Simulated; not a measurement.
# Cis-[Ni(H2O)2(en)2]2+ (C4H20N4NiO2 (+2)): charged states by level of theory, part 3 of 4

Aim: the energy of removing and adding an electron for cis-[Ni(H2O)2(en)2]2+ (C4H20N4NiO2 (+2)), by energy differences, and how well orbital energies stand in for it.

Gaussian basis; as each input shows. Earlier steps stand in the parts before.

### Step 16. Relaxing the charge +1 doublet

in.yaml reads:

```yaml
crystal:
  periodic: [false, false, false]
  atoms:
    - {symbol: Ni, position_ang: [0.287460, 0.000181, 0.287127]}
    - {symbol: O, position_ang: [0.403967, 0.009489, 2.480476]}
    - {symbol: H, position_ang: [1.078302, 0.472975, 3.015967]}
    - {symbol: H, position_ang: [-0.116723, -0.500850, 3.131259]}
    - {symbol: O, position_ang: [2.480239, -0.014071, 0.403541]}
    - {symbol: H, position_ang: [3.010645, -0.461157, 1.092930]}
    - {symbol: H, position_ang: [3.133793, 0.489929, -0.119888]}
    - {symbol: N, position_ang: [-1.812756, 0.169423, 0.418596]}
    - {symbol: C, position_ang: [-2.107384, 1.554920, 0.879270]}
    - {symbol: C, position_ang: [-1.191260, 2.523501, 0.146255]}
    - {symbol: N, position_ang: [0.220540, 2.110432, 0.366601]}
    - {symbol: H, position_ang: [-2.280136, 0.006753, -0.487392]}
    - {symbol: H, position_ang: [-2.257521, -0.507049, 1.057214]}
    - {symbol: H, position_ang: [-3.171844, 1.830091, 0.728050]}
    - {symbol: H, position_ang: [-1.908642, 1.595488, 1.969627]}
    - {symbol: H, position_ang: [-1.392985, 2.496960, -0.945437]}
    - {symbol: H, position_ang: [-1.383273, 3.565003, 0.478926]}
    - {symbol: H, position_ang: [0.511541, 2.408895, 1.310481]}
    - {symbol: H, position_ang: [0.839564, 2.629119, -0.273856]}
    - {symbol: N, position_ang: [0.367873, -2.109929, 0.220166]}
    - {symbol: C, position_ang: [0.147226, -2.523441, -1.191406]}
    - {symbol: C, position_ang: [0.879275, -1.554657, -2.108082]}
    - {symbol: N, position_ang: [0.418500, -0.169213, -1.813174]}
    - {symbol: H, position_ang: [1.312888, -2.405710, 0.510258]}
    - {symbol: H, position_ang: [-0.270927, -2.630119, 0.839633]}
    - {symbol: H, position_ang: [0.480615, -3.564733, -1.383335]}
    - {symbol: H, position_ang: [-0.944571, -2.497754, -1.392701]}
    - {symbol: H, position_ang: [1.969783, -1.595096, -1.910205]}
    - {symbol: H, position_ang: [0.727267, -1.829857, -3.172415]}
    - {symbol: H, position_ang: [-0.487941, -0.006890, -2.279797]}
    - {symbol: H, position_ang: [1.056464, 0.507390, -2.258698]}
basis:
  gaussian: {orbitals: def2-SVP}
total_charge: 1
magnetization: {spin_polarized: true, initial_magnetization: 1}
hamiltonian: {xc: pbe, dispersion: d4}
scf: {lower_state_search: "off"}
output: {orbitals: {seedname: orbitals}}
relax: {f_tol: 0.03, max_steps: 70}
```

Run with:

```bash
$ dft run in.yaml --threads 2 --pin off --events-out ev --progress --plain --max-ram 22528MiB --backend cuda --devices 0, --max-vram 18GiB
```

The program printed:

```text
Functional definition: PBE
  name "PBE"
  cite "Perdew, Burke & Ernzerhof, Phys. Rev. Lett. 77, 3865 (1996) doi:10.1103/PhysRevLett.77.3865"
  parent pbe
  parameter kappa = 0.804
  parameter beta = 0.06672455060314922
  exchange = pbe_x(kappa = kappa, mu = beta*pi^2/3)
  correlation = pbe_c(beta = beta)
these checks for a lower state are left out or cut short: stability, starts, cluster_reference, orbital_swaps, neighbouring_geometries, increment
3158 factors; their error is unknown
mean field evaluation 1: about -55473.2285 eV, gradient 1.2e2 eV
mean field evaluation 2: about -54408.3547 eV, gradient 3.8e2 eV
mean field evaluation 4: about -55494.3847 eV, gradient 9.7e1 eV
mean field evaluation 8: about -55526.7532 eV, gradient 1.7e1 eV
mean field evaluation 16: about -55527.7038 eV, gradient 5.4e-1 eV
mean field evaluation 32: about -55527.5701 eV, gradient 2.7e-6 eV
mean field -55527.57010835 eV, -2040.6005635432 hartree, gradient 2.7e-6 eV, S^2 1.012440; 0 other end points of the search recorded, 0 dependent functions left out
the calculation of the forces begins
reference -55527.57017934 eV, -2040.6005661518 hartree; 58, 57 occupied and 213, 214 virtual orbitals, 3158 factors
relax step   1: F+E_penalty+E_count = -55528.43500859 eV  Δ(F+E_penalty+E_count) = +0.000e0 eV  max|allowed force component| = 5.540e-1 eV/Å  Δτ_max = 0.0000 Å  (96 SCF iters, accepted)
these checks for a lower state are left out or cut short: stability, starts, cluster_reference, orbital_swaps, neighbouring_geometries, increment
3158 factors; their error is unknown
mean field -55527.72104043 eV, -2040.6061101946 hartree, gradient 1.9e-6 eV, S^2 0.949999; 0 other end points of the search recorded, 0 dependent functions left out
the calculation of the forces begins
reference -55527.72110874 eV, -2040.6061127049 hartree; 58, 57 occupied and 213, 214 virtual orbitals, 3158 factors
relax step   2: F+E_penalty+E_count = -55528.57584416 eV  Δ(F+E_penalty+E_count) = -1.408e-1 eV  max|allowed force component| = 9.251e-1 eV/Å  Δτ_max = 0.1949 Å  (38 SCF iters, accepted)
these checks for a lower state are left out or cut short: stability, starts, cluster_reference, orbital_swaps, neighbouring_geometries, increment
3158 factors; their error is unknown
mean field -55527.87643913 eV, -2040.6118209917 hartree, gradient 1.6e-6 eV, S^2 0.869830; 0 other end points of the search recorded, 0 dependent functions left out
the calculation of the forces begins
reference -55527.87650652 eV, -2040.6118234679 hartree; 58, 57 occupied and 213, 214 virtual orbitals, 3158 factors
relax step   3: F+E_penalty+E_count = -55528.71571197 eV  Δ(F+E_penalty+E_count) = -1.399e-1 eV  max|allowed force component| = 1.704e0 eV/Å  Δτ_max = 0.1919 Å  (37 SCF iters, accepted)
these checks for a lower state are left out or cut short: stability, starts, cluster_reference, orbital_swaps, neighbouring_geometries, increment
3158 factors; their error is unknown
mean field -55528.01888890 eV, -2040.6170559239 hartree, gradient 2.5e-6 eV, S^2 0.816456; 0 other end points of the search recorded, 0 dependent functions left out
the calculation of the forces begins
reference -55528.01895738 eV, -2040.6170584405 hartree; 58, 57 occupied and 213, 214 virtual orbitals, 3158 factors
relax step   4: F+E_penalty+E_count = -55528.85196447 eV  Δ(F+E_penalty+E_count) = -1.363e-1 eV  max|allowed force component| = 1.219e0 eV/Å  Δτ_max = 0.2000 Å  (34 SCF iters, accepted)
these checks for a lower state are left out or cut short: stability, starts, cluster_reference, orbital_swaps, neighbouring_geometries, increment
3158 factors; their error is unknown
mean field evaluation 64: about -55528.3130 eV, gradient 2.0e-1 eV
mean field -55528.14697165 eV, -2040.6217628781 hartree, gradient 2.9e-6 eV, S^2 0.793898; 0 other end points of the search recorded, 0 dependent functions left out
the calculation of the forces begins
reference -55528.14704171 eV, -2040.6217654530 hartree; 58, 57 occupied and 213, 214 virtual orbitals, 3158 factors
relax step   5: F+E_penalty+E_count = -55528.97278480 eV  Δ(F+E_penalty+E_count) = -1.208e-1 eV  max|allowed force component| = 6.266e-1 eV/Å  Δτ_max = 0.1935 Å  (30 SCF iters, accepted)
these checks for a lower state are left out or cut short: stability, starts, cluster_reference, orbital_swaps, neighbouring_geometries, increment
3158 factors; their error is unknown
mean field -55528.26976139 eV, -2040.6262753180 hartree, gradient 2.6e-6 eV, S^2 0.784949; 0 other end points of the search recorded, 0 dependent functions left out
the calculation of the forces begins
reference -55528.26983372 eV, -2040.6262779762 hartree; 58, 57 occupied and 213, 214 virtual orbitals, 3158 factors
relax step   6: F+E_penalty+E_count = -55529.08849670 eV  Δ(F+E_penalty+E_count) = -1.157e-1 eV  max|allowed force component| = 7.698e-1 eV/Å  Δτ_max = 0.2000 Å  (28 SCF iters, accepted)
these checks for a lower state are left out or cut short: stability, starts, cluster_reference, orbital_swaps, neighbouring_geometries, increment
3158 factors; their error is unknown
mean field -55528.38686487 eV, -2040.6305787914 hartree, gradient 2.1e-6 eV, S^2 0.782974; 0 other end points of the search recorded, 0 dependent functions left out
the calculation of the forces begins
reference -55528.38693859 eV, -2040.6305815007 hartree; 58, 57 occupied and 213, 214 virtual orbitals, 3158 factors
relax step   7: F+E_penalty+E_count = -55529.20214075 eV  Δ(F+E_penalty+E_count) = -1.136e-1 eV  max|allowed force component| = 1.203e0 eV/Å  Δτ_max = 0.1951 Å  (28 SCF iters, accepted)
these checks for a lower state are left out or cut short: stability, starts, cluster_reference, orbital_swaps, neighbouring_geometries, increment
3158 factors; their error is unknown
mean field evaluation 96: about -55528.5126 eV, gradient 2.9e-6 eV
mean field -55528.51264462 eV, -2040.6352011119 hartree, gradient 2.9e-6 eV, S^2 0.781690; 0 other end points of the search recorded, 0 dependent functions left out
the calculation of the forces begins
reference -55528.51271861 eV, -2040.6352038311 hartree; 58, 57 occupied and 213, 214 virtual orbitals, 3158 factors
relax step   8: F+E_penalty+E_count = -55529.32677074 eV  Δ(F+E_penalty+E_count) = -1.246e-1 eV  max|allowed force component| = 9.549e-1 eV/Å  Δτ_max = 0.1903 Å  (28 SCF iters, accepted)
these checks for a lower state are left out or cut short: stability, starts, cluster_reference, orbital_swaps, neighbouring_geometries, increment
3158 factors; their error is unknown
mean field -55528.60424791 eV, -2040.6385674708 hartree, gradient 2.2e-6 eV, S^2 0.782300; 0 other end points of the search recorded, 0 dependent functions left out
the calculation of the forces begins
reference -55528.60432152 eV, -2040.6385701761 hartree; 58, 57 occupied and 213, 214 virtual orbitals, 3158 factors
relax step   9: F+E_penalty+E_count = -55529.41905080 eV  Δ(F+E_penalty+E_count) = -9.228e-2 eV  max|allowed force component| = 6.006e-1 eV/Å  Δτ_max = 0.1938 Å  (28 SCF iters, accepted)
these checks for a lower state are left out or cut short: stability, starts, cluster_reference, orbital_swaps, neighbouring_geometries, increment
3158 factors; their error is unknown
mean field -55528.67193520 eV, -2040.6410549328 hartree, gradient 9.0e-7 eV, S^2 0.784325; 0 other end points of the search recorded, 0 dependent functions left out
the calculation of the forces begins
reference -55528.67200861 eV, -2040.6410576305 hartree; 58, 57 occupied and 213, 214 virtual orbitals, 3158 factors
relax step  10: F+E_penalty+E_count = -55529.48853690 eV  Δ(F+E_penalty+E_count) = -6.949e-2 eV  max|allowed force component| = 3.748e-1 eV/Å  Δτ_max = 0.1971 Å  (28 SCF iters, accepted)
these checks for a lower state are left out or cut short: stability, starts, cluster_reference, orbital_swaps, neighbouring_geometries, increment
3158 factors; their error is unknown
mean field -55528.71676562 eV, -2040.6427024204 hartree, gradient 2.5e-6 eV, S^2 0.786026; 0 other end points of the search recorded, 0 dependent functions left out
the calculation of the forces begins
reference -55528.71683902 eV, -2040.6427051179 hartree; 58, 57 occupied and 213, 214 virtual orbitals, 3158 factors
relax step  11: F+E_penalty+E_count = -55529.53839540 eV  Δ(F+E_penalty+E_count) = -4.986e-2 eV  max|allowed force component| = 2.289e-1 eV/Å  Δτ_max = 0.2000 Å  (28 SCF iters, accepted)
these checks for a lower state are left out or cut short: stability, starts, cluster_reference, orbital_swaps, neighbouring_geometries, increment
3158 factors; their error is unknown
mean field evaluation 128: about -55528.7547 eV, gradient 2.3e-3 eV
mean field -55528.75467253 eV, -2040.6440954738 hartree, gradient 2.5e-6 eV, S^2 0.784021; 0 other end points of the search recorded, 0 dependent functions left out
the calculation of the forces begins
reference -55528.75474549 eV, -2040.6440981549 hartree; 58, 57 occupied and 213, 214 virtual orbitals, 3158 factors
relax step  12: F+E_penalty+E_count = -55529.57845492 eV  Δ(F+E_penalty+E_count) = -4.006e-2 eV  max|allowed force component| = 4.951e-1 eV/Å  Δτ_max = 0.1968 Å  (28 SCF iters, accepted)
these checks for a lower state are left out or cut short: stability, starts, cluster_reference, orbital_swaps, neighbouring_geometries, increment
3158 factors; their error is unknown
mean field -55528.77231616 eV, -2040.6447438651 hartree, gradient 2.0e-6 eV, S^2 0.779008; 0 other end points of the search recorded, 0 dependent functions left out
the calculation of the forces begins
reference -55528.77238861 eV, -2040.6447465277 hartree; 58, 57 occupied and 213, 214 virtual orbitals, 3158 factors
relax step  13: F+E_penalty+E_count = -55529.60106613 eV  Δ(F+E_penalty+E_count) = -2.261e-2 eV  max|allowed force component| = 7.774e-1 eV/Å  Δτ_max = 0.1974 Å  (29 SCF iters, accepted)
these checks for a lower state are left out or cut short: stability, starts, cluster_reference, orbital_swaps, neighbouring_geometries, increment
3158 factors; their error is unknown
mean field -55528.78626885 eV, -2040.6452566171 hartree, gradient 1.6e-6 eV, S^2 0.774587; 0 other end points of the search recorded, 0 dependent functions left out
the calculation of the forces begins
reference -55528.78633986 eV, -2040.6452592265 hartree; 58, 57 occupied and 213, 214 virtual orbitals, 3158 factors
relax step  14: F+E_penalty+E_count = -55529.61976435 eV  Δ(F+E_penalty+E_count) = -1.870e-2 eV  max|allowed force component| = 5.387e-1 eV/Å  Δτ_max = 0.1929 Å  (28 SCF iters, accepted)
these checks for a lower state are left out or cut short: stability, starts, cluster_reference, orbital_swaps, neighbouring_geometries, increment
3158 factors; their error is unknown
mean field evaluation 160: about -55528.8028 eV, gradient 1.6e-6 eV
mean field -55528.80276440 eV, -2040.6458628173 hartree, gradient 1.6e-6 eV, S^2 0.772521; 0 other end points of the search recorded, 0 dependent functions left out
the calculation of the forces begins
reference -55528.80283466 eV, -2040.6458653994 hartree; 58, 57 occupied and 213, 214 virtual orbitals, 3158 factors
relax step  15: F+E_penalty+E_count = -55529.63752393 eV  Δ(F+E_penalty+E_count) = -1.776e-2 eV  max|allowed force component| = 1.403e-1 eV/Å  Δτ_max = 0.1998 Å  (28 SCF iters, accepted)
these checks for a lower state are left out or cut short: stability, starts, cluster_reference, orbital_swaps, neighbouring_geometries, increment
3158 factors; their error is unknown
mean field -55528.80936689 eV, -2040.6461054543 hartree, gradient 2.5e-6 eV, S^2 0.770223; 0 other end points of the search recorded, 0 dependent functions left out
the calculation of the forces begins
reference -55528.80943682 eV, -2040.6461080242 hartree; 58, 57 occupied and 213, 214 virtual orbitals, 3158 factors
relax step  16: F+E_penalty+E_count = -55529.64654182 eV  Δ(F+E_penalty+E_count) = -9.018e-3 eV  max|allowed force component| = 5.674e-2 eV/Å  Δτ_max = 0.0780 Å  (25 SCF iters, accepted)
these checks for a lower state are left out or cut short: stability, starts, cluster_reference, orbital_swaps, neighbouring_geometries, increment
3158 factors; their error is unknown
mean field -55528.81198180 eV, -2040.6462015504 hartree, gradient 1.9e-6 eV, S^2 0.769517; 0 other end points of the search recorded, 0 dependent functions left out
the calculation of the forces begins
reference -55528.81205144 eV, -2040.6462041098 hartree; 58, 57 occupied and 213, 214 virtual orbitals, 3158 factors
relax step  17: F+E_penalty+E_count = -55529.64901922 eV  Δ(F+E_penalty+E_count) = -2.477e-3 eV  max|allowed force component| = 4.102e-2 eV/Å  Δτ_max = 0.0490 Å  (24 SCF iters, accepted)
these checks for a lower state are left out or cut short: stability, starts, cluster_reference, orbital_swaps, neighbouring_geometries, increment
3158 factors; their error is unknown
mean field -55528.81405564 eV, -2040.6462777628 hartree, gradient 2.7e-6 eV, S^2 0.768666; 0 other end points of the search recorded, 0 dependent functions left out
the calculation of the forces begins
reference -55528.81412502 eV, -2040.6462803124 hartree; 58, 57 occupied and 213, 214 virtual orbitals, 3158 factors
relax step  18: F+E_penalty+E_count = -55529.65085704 eV  Δ(F+E_penalty+E_count) = -1.838e-3 eV  max|allowed force component| = 4.263e-2 eV/Å  Δτ_max = 0.0751 Å  (24 SCF iters, accepted)
these checks for a lower state are left out or cut short: stability, starts, cluster_reference, orbital_swaps, neighbouring_geometries, increment
3158 factors; their error is unknown
mean field -55528.81461460 eV, -2040.6462983043 hartree, gradient 2.0e-6 eV, S^2 0.768601; 0 other end points of the search recorded, 0 dependent functions left out
the calculation of the forces begins
reference -55528.81468401 eV, -2040.6463008548 hartree; 58, 57 occupied and 213, 214 virtual orbitals, 3158 factors
relax step  19: F+E_penalty+E_count = -55529.65132374 eV  Δ(F+E_penalty+E_count) = -4.667e-4 eV  max|allowed force component| = 3.425e-2 eV/Å  Δτ_max = 0.0175 Å  (24 SCF iters, accepted)
these checks for a lower state are left out or cut short: stability, starts, cluster_reference, orbital_swaps, neighbouring_geometries, increment
3158 factors; their error is unknown
mean field evaluation 192: about -55528.8154 eV, gradient 4.7e-4 eV
mean field -55528.81538027 eV, -2040.6463264421 hartree, gradient 2.2e-6 eV, S^2 0.768593; 0 other end points of the search recorded, 0 dependent functions left out
the calculation of the forces begins
reference -55528.81544978 eV, -2040.6463289963 hartree; 58, 57 occupied and 213, 214 virtual orbitals, 3158 factors
relax step  20: F+E_penalty+E_count = -55529.65158506 eV  Δ(F+E_penalty+E_count) = -2.613e-4 eV  max|allowed force component| = 2.013e-2 eV/Å  Δτ_max = 0.0264 Å  (24 SCF iters, accepted)
Total energy: -55529.65165456 eV, -2040.6770589553 hartree
Atom 0 at     0.112005     0.019408     0.142124 Å, force    -0.000531    -0.008776     0.000071 eV/Å
Atom 1 at     0.580826     0.186114     2.353966 Å, force    -0.004239    -0.001935     0.005341 eV/Å
Atom 2 at     1.536108    -0.082990     2.220743 Å, force     0.005470    -0.005251    -0.001084 eV/Å
Atom 3 at     0.250472    -0.393407     3.066141 Å, force    -0.001696     0.004189    -0.001647 eV/Å
Atom 4 at     2.773869    -0.594772     1.120419 Å, force    -0.020127     0.010220    -0.015585 eV/Å
Atom 5 at     3.625256    -0.127879     1.008470 Å, force     0.001899    -0.002725    -0.000930 eV/Å
Atom 6 at     2.108680    -0.157525     0.452852 Å, force     0.015228     0.001908     0.014069 eV/Å
Atom 7 at    -2.143064     0.288195     0.379162 Å, force    -0.002313    -0.000126    -0.001692 eV/Å
Atom 8 at    -2.226896     1.665152     0.900495 Å, force     0.000229    -0.000249     0.001647 eV/Å
Atom 9 at    -1.234181     2.568534     0.174313 Å, force     0.001628    -0.001977    -0.000376 eV/Å
Atom 10 at     0.140108     2.046967     0.342636 Å, force     0.001200     0.008947     0.002568 eV/Å
Atom 11 at    -2.650438     0.229056    -0.516105 Å, force     0.002286     0.000385     0.001777 eV/Å
Atom 12 at    -2.647664    -0.350019     1.008963 Å, force     0.000890     0.000647    -0.000743 eV/Å
Atom 13 at    -3.244743     2.110429     0.828572 Å, force    -0.000890     0.001046    -0.000002 eV/Å
Atom 14 at    -1.965492     1.635941     1.979238 Å, force     0.001460     0.000143    -0.000232 eV/Å
Atom 15 at    -1.465886     2.587019    -0.912748 Å, force     0.000108    -0.000517    -0.000228 eV/Å
Atom 16 at    -1.345247     3.612622     0.543185 Å, force    -0.001231    -0.001506    -0.000777 eV/Å
Atom 17 at     0.435694     2.166034     1.325415 Å, force    -0.002497    -0.002354    -0.000090 eV/Å
Atom 18 at     0.796617     2.600728    -0.223281 Å, force     0.000559    -0.000188    -0.002922 eV/Å
Atom 19 at     0.481646    -2.001333     0.212649 Å, force     0.007945     0.003986     0.005917 eV/Å
Atom 20 at     0.357244    -2.526555    -1.161026 Å, force    -0.004198    -0.005703    -0.008083 eV/Å
Atom 21 at     0.939706    -1.506184    -2.133992 Å, force    -0.002838     0.005328    -0.000220 eV/Å
Atom 22 at     0.264983    -0.203021    -1.928883 Å, force     0.004887    -0.000729    -0.004782 eV/Å
Atom 23 at     1.459449    -2.089110     0.541379 Å, force    -0.001063    -0.005281     0.001129 eV/Å
Atom 24 at    -0.088548    -2.563996     0.858576 Å, force    -0.004046     0.001484     0.000467 eV/Å
Atom 25 at     0.857050    -3.510478    -1.300820 Å, force    -0.001123     0.004739     0.000219 eV/Å
Atom 26 at    -0.721545    -2.679218    -1.379354 Å, force     0.004691    -0.000413     0.001160 eV/Å
Atom 27 at     2.018639    -1.364472    -1.916099 Å, force    -0.002818    -0.001846    -0.000528 eV/Å
Atom 28 at     0.856972    -1.881776    -3.177866 Å, force     0.000389     0.000681    -0.000063 eV/Å
Atom 29 at    -0.655338    -0.219808    -2.397679 Å, force     0.004273    -0.001409     0.004820 eV/Å
Atom 30 at     0.793695     0.536366    -2.411455 Å, force    -0.003531    -0.002717     0.000798 eV/Å
Dipole moment:    -0.251302     0.045880    -0.266290 e Å
Checks for a lower state left out: stability, starts, cluster_reference, orbital_swaps, neighbouring_geometries, increment
```

Run time: 2.1 min. Hardware: 1 × H100 (card shared with other runs) with 2 threads of AMD EPYC 7R13, shared host; peak host memory 0.98 GiB.

Step by step:

```
step  energy from step 1 (eV)  largest force component (eV/Å)
   1                   0.0000                          0.5540
   2                  -0.1408                          0.9251
   3                  -0.2807                          1.7036
   4                  -0.4170                          1.2188
   5                  -0.5378                          0.6266
   6                  -0.6535                          0.7698
   7                  -0.7671                          1.2025
   8                  -0.8918                          0.9549
   9                  -0.9840                          0.6006
  10                  -1.0535                          0.3748
  11                  -1.1034                          0.2289
  12                  -1.1434                          0.4951
  13                  -1.1661                          0.7774
  14                  -1.1848                          0.5387
  15                  -1.2025                          0.1403
  16                  -1.2115                          0.0567
  17                  -1.2140                          0.0410
  18                  -1.2158                          0.0426
  19                  -1.2163                          0.0342
  20                  -1.2166                          0.0201
```

Distances of close pairs at the start and the end, largest changes first:

```
   bond  before (Å)  after (Å)  change (Å)
 Ni1–O5       2.196      2.902      +0.706
 Ni1–N8       2.111      2.283      +0.172
Ni1–N11       2.113      2.038      -0.075
 Ni1–O2       2.196      2.267      +0.071
  O5–H7       0.977      1.039      +0.062
Ni1–N20       2.113      2.055      -0.057
  O2–H3       0.978      1.001      +0.023
Ni1–N23       2.111      2.089      -0.023
```

Contacts that opened: Ni1–O5 2.20 to 2.90 Å.

(Continued in part 4 of 4.)
